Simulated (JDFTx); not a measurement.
A run of JDFTx 1.7.0 (patched build):

Si.in

```
lattice \
   -3.0744236458     3.0744236458     3.0744236458 \
    3.0744236458    -3.0744236458     3.0744236458 \
    2.4950618107     2.4950618107    -2.4950618107
coords-type Lattice
ion Si     0.0000000000     0.0000000000     0.0000000000 1

ion-species pseudo/Si.upf
elec-cutoff 40
elec-ex-corr mgga-x-r2scan mgga-c-r2scan
kpoint-folding 6 6 6
elec-smearing Fermi 0.0018374661
elec-n-bands 7
electronic-SCF nIterations 100 energyDiffThreshold 1e-09
electronic-minimize nIterations 30 energyDiffThreshold 1e-7
forces-output-coords Cartesian
lattice-minimize nIterations 40 energyDiffThreshold 1e-6

dump-name run.$VAR
dump End Ecomponents EigStats BandEigs Kpoints Forces Stress ElecDensity KEdensity
```

Potentials or basis: SG15-PBE-1.2 with smoothed tails.

Launch:

```bash
$ jdftx -c 1 -i Si.in -o Si.out
```

Hardware: 1 thread of Intel(R) Xeon(R) Processor @ 2.70GHz, with other jobs on the host.

Problem. Estimate the wall time of this run.

Solution. It took 96 s on 1 thread of Intel(R) Xeon(R) Processor @ 2.70GHz, with other jobs on the host, peak memory 0.05 GiB. Counts: scf iterations 103, bands 7, k points 30, plane waves 1139, ion steps 6.
